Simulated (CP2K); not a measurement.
**PM6 run of CH6Ge (methyl germane)**

Aim: the vertical ionisation energy of CH6Ge (methyl germane) at PM6, from 2 runs. 

The results are computed with CP2K 2026.2.

12 further runs of the same task are left out: 8 that didn't finish, 4 set aside as unsound or not needed.

**The experiment to reproduce.**

From NIST CCCBDB, for the gas: dipole moment 0.64 D.

The results are compared with them further down.

### Step 1. The molecule

The species is CH6Ge (8 atoms), meant as a singlet with charge 0. As SMILES, `[CH3][GeH3]`. Geometry: relaxed at PBE0-D4/def2-TZVP.

Bond lengths: C1–Ge2 1.953 Å, C1–H3 1.090 Å, C1–H4 1.090 Å, C1–H5 1.091 Å, Ge2–H6 1.539 Å, Ge2–H7 1.539 Å, Ge2–H8 1.539 Å. Some angles: C1–Ge2–H6 110.4°, C1–Ge2–H7 110.4°, C1–Ge2–H8 110.4°, Ge2–C1–H3 110.3°, Ge2–C1–H4 110.3°, Ge2–C1–H5 110.3°, H6–Ge2–H7 108.5°, H6–Ge2–H8 108.5°, H7–Ge2–H8 108.5°, H3–C1–H4 108.6°.

### Step 2. The energy at PM6

Contents of molecule.xyz:

```xyz
8

C     -0.310900     0.190300    -0.971400
Ge     0.296900    -0.181900     0.846700
H     -1.380100     0.404200    -0.976500
H      0.218800     1.052200    -1.378400
H     -0.124600    -0.669400    -1.616000
H      0.030700     1.028200     1.760100
H      1.807100    -0.479600     0.857700
H     -0.445700    -1.401200     1.422100
```

Contents of qs.inp:

```
&GLOBAL
 PROJECT qs
 RUN_TYPE ENERGY
 PRINT_LEVEL MEDIUM
&END

&FORCE_EVAL
 METHOD Quickstep
 &DFT
  CHARGE 0
  MULTIPLICITY 1
  &QS
   METHOD PM6
   EPS_DEFAULT 1.0E-10
   &SE
    &COULOMB
     CUTOFF [angstrom] 50
     RC_RANGE [angstrom] 0
    &END
    &EXCHANGE
     CUTOFF [angstrom] 50
     RC_RANGE [angstrom] 0
    &END
   &END
  &END
  &POISSON
   PERIODIC NONE
   POISSON_SOLVER ANALYTIC
  &END
  &SCF
   SCF_GUESS ATOMIC
   EPS_SCF 1.0E-06
   MAX_SCF 100
   ADDED_MOS 8
   &DIAGONALIZATION
    ALGORITHM STANDARD
   &END
   &MIXING
    METHOD DIRECT_P_MIXING
    ALPHA 0.4
   &END
  &END
  &PRINT
   &MOMENTS
    PERIODIC F
    REFERENCE COM
    MAX_MOMENT 1
   &END
   &MO ON
    ENERGIES T
    OCCUPATION_NUMBERS T
    NDIGITS 6
    &EACH
     QS_SCF 0
    &END
    ADD_LAST NUMERIC
   &END
   &HIRSHFELD OFF
   &END
  &END
 &END
 &SUBSYS
  &CELL
   ABC [angstrom] 13.2 12.5 13.4
   PERIODIC NONE
  &END
  &TOPOLOGY
   COORD_FILE_NAME molecule.xyz
   COORD_FILE_FORMAT XYZ
   &CENTER_COORDINATES
   &END
  &END
 &END
&END
```

The run is started by

```
$ OMP_NUM_THREADS=1 cp2k.psmp -i qs.inp -o qs.out
```

What it wrote:

```text
CP2K| version string:                                       CP2K version 2026.2
[...]
 GLOBAL| Method name                                                        CP2K
[...]
 GLOBAL| Run type                                                         ENERGY
[...]
 *** WARNING in qs_environment.F:2210 :: More added MOs requested than     ***
 *** available. The full set of unoccupied MOs will be used. Use           ***
 *** 'ADDED_MOS -1' to always use all available MOs and to get rid of this ***
[...]
                             - Atoms:                                          8
[...]
                             - Spherical basis functions:                     14
[...]
 Number of electrons:                                                         14
[...]
     1 P_Mix/Diag. 0.40E+00    0.0     0.83522005        -6.6818926007 -6.68E+00
[...]
    16 DIIS/Diag.  0.51E-07    0.0     0.00000016       -10.4283499152 -1.21E-12
  *** SCF run converged in    16 steps ***
  Core-core repulsion energy [eV]:                            508.55292517734460
  Core Hamiltonian energy [eV]:                              -434.78554618274950
  Two-electron integral energy [eV]:                         -715.07442305650147
  Electronic energy [eV]:                                    -792.32275771100024
  Total energy [eV]:                                         -283.76983253365563
  Atomic reference energy [eV]:                               284.20364348870112
  Heat of formation [kcal/mol]:                                10.00391907143680
[...]
 SE_DIPOLE| Moment [Debye]         -0.04666437       0.02867749      -0.13932040
 SE_DIPOLE| Derivative [a.u.]       0.00000000       0.00000000       0.00000000
 ENERGY| Total FORCE_EVAL ( QS ) energy [hartree]            -10.428349915224333
[...]
```

Wall time 0.28 s (1 thread of Arm Neoverse V1, shared host).

### Step 3. The doublet cation at the same level

molecule.xyz is that of step 2.

Contents of calc.inp:

```
&GLOBAL
  PROJECT_NAME calc
  RUN_TYPE ENERGY
  PRINT_LEVEL MEDIUM
&END GLOBAL

&FORCE_EVAL
  METHOD Quickstep
  &DFT
    CHARGE 1
    MULTIPLICITY 2
    SPIN_POLARIZED T
    # Quickstep
    &QS
      METHOD PM6
      EPS_DEFAULT 1.0E-10
      &SE
        &COULOMB
          CUTOFF [angstrom] 50
          RC_RANGE [angstrom] 0
        &END COULOMB
        &EXCHANGE
          CUTOFF [angstrom] 50
          RC_RANGE [angstrom] 0
        &END EXCHANGE
      &END SE
    &END QS
    # no periodic images
    &POISSON
      PERIODIC NONE
      POISSON_SOLVER ANALYTIC
    &END POISSON
    &SCF
      SCF_GUESS ATOMIC
      EPS_SCF 1.0E-06
      MAX_SCF 100
      ADDED_MOS 8
      &DIAGONALIZATION
        ALGORITHM STANDARD
      &END DIAGONALIZATION
      &MIXING
        METHOD DIRECT_P_MIXING
        ALPHA 0.4
      &END MIXING
    &END SCF
    &PRINT
      &MOMENTS
        PERIODIC F
        REFERENCE COM
        MAX_MOMENT 1
      &END MOMENTS
      &MO ON
        ENERGIES T
        OCCUPATION_NUMBERS T
        NDIGITS 6
        &EACH
          QS_SCF 0
        &END EACH
        ADD_LAST NUMERIC
      &END MO
      &HIRSHFELD OFF
      &END HIRSHFELD
    &END PRINT
  &END DFT
  &SUBSYS
    &CELL
      ABC 13.2 12.5 13.4
      PERIODIC NONE
    &END CELL
    &TOPOLOGY
      COORD_FILE_NAME molecule.xyz
      COORD_FILE_FORMAT XYZ
      &CENTER_COORDINATES
      &END CENTER_COORDINATES
    &END TOPOLOGY
  &END SUBSYS
&END FORCE_EVAL
```

The run is started by

```
$ OMP_NUM_THREADS=1 cp2k.psmp calc.inp > calc.out
```

What it wrote:

```text
CP2K| version string:                                       CP2K version 2026.2
[...]
 GLOBAL| Method name                                                        CP2K
[...]
 GLOBAL| Run type                                                         ENERGY
[...]
 *** WARNING in qs_environment.F:2210 :: More added MOs requested than     ***
 *** available. The full set of unoccupied MOs will be used. Use           ***
 *** 'ADDED_MOS -1' to always use all available MOs and to get rid of this ***
[...]
                             - Atoms:                                          8
[...]
                             - Spherical basis functions:                     14
[...]
 Number of electrons:                                                          7
[...]
     1 P_Mix/Diag. 0.40E+00    0.0     0.41247587        -6.3512668268 -6.35E+00
[...]
    68 DIIS/Diag.  0.68E-06    0.0     0.00000059       -10.0189107031 -1.35E-11
  *** SCF run converged in    68 steps ***
  Core-core repulsion energy [eV]:                            508.55292517734460
  Core Hamiltonian energy [eV]:                              -413.93821600669884
  Two-electron integral energy [eV]:                         -734.48626827517967
  Electronic energy [eV]:                                    -781.18135014428867
  Total energy [eV]:                                         -272.62842496694412
  Atomic reference energy [eV]:                               284.20364348870112
  Heat of formation [kcal/mol]:                               266.93090153454574
[...]
 SE_DIPOLE| Moment [Debye]         -1.01281514      -0.52115487      -1.11981712
 SE_DIPOLE| Derivative [a.u.]       0.00000000       0.00000000       0.00000000
 ENERGY| Total FORCE_EVAL ( QS ) energy [hartree]            -10.018910703112116
[...]
```

It took 0.42 s on 1 thread of Arm Neoverse V1, shared host.

### Step 4. Outcome

At PM6:

```
                                          quantity           value
                       singlet CH6Ge: total energy    -10.42835 Eh
                      singlet CH6Ge: dipole moment          0.15 D
                        singlet CH6Ge: HOMO energy       -11.26 eV
                        singlet CH6Ge: LUMO energy         1.54 eV
                      singlet CH6Ge: HOMO–LUMO gap        12.80 eV
                  singlet CH6Ge: heat of formation   10.0 kcal/mol
                      doublet cation: total energy    -10.01891 Eh
doublet cation: HOMO energy (highest over α and β)       -16.57 eV
 doublet cation: LUMO energy (lowest over α and β)       -10.84 eV
                 doublet cation: heat of formation  266.9 kcal/mol
vertical ionisation energy (to the doublet cation)       11.141 eV
```

What this shows: The vertical ionisation energy comes to 11.14 eV (1075 kJ/mol). Experiment gives 0.64 D for the dipole moment (NIST CCCBDB), so the computed value is 0.49 D (77 %) too low.
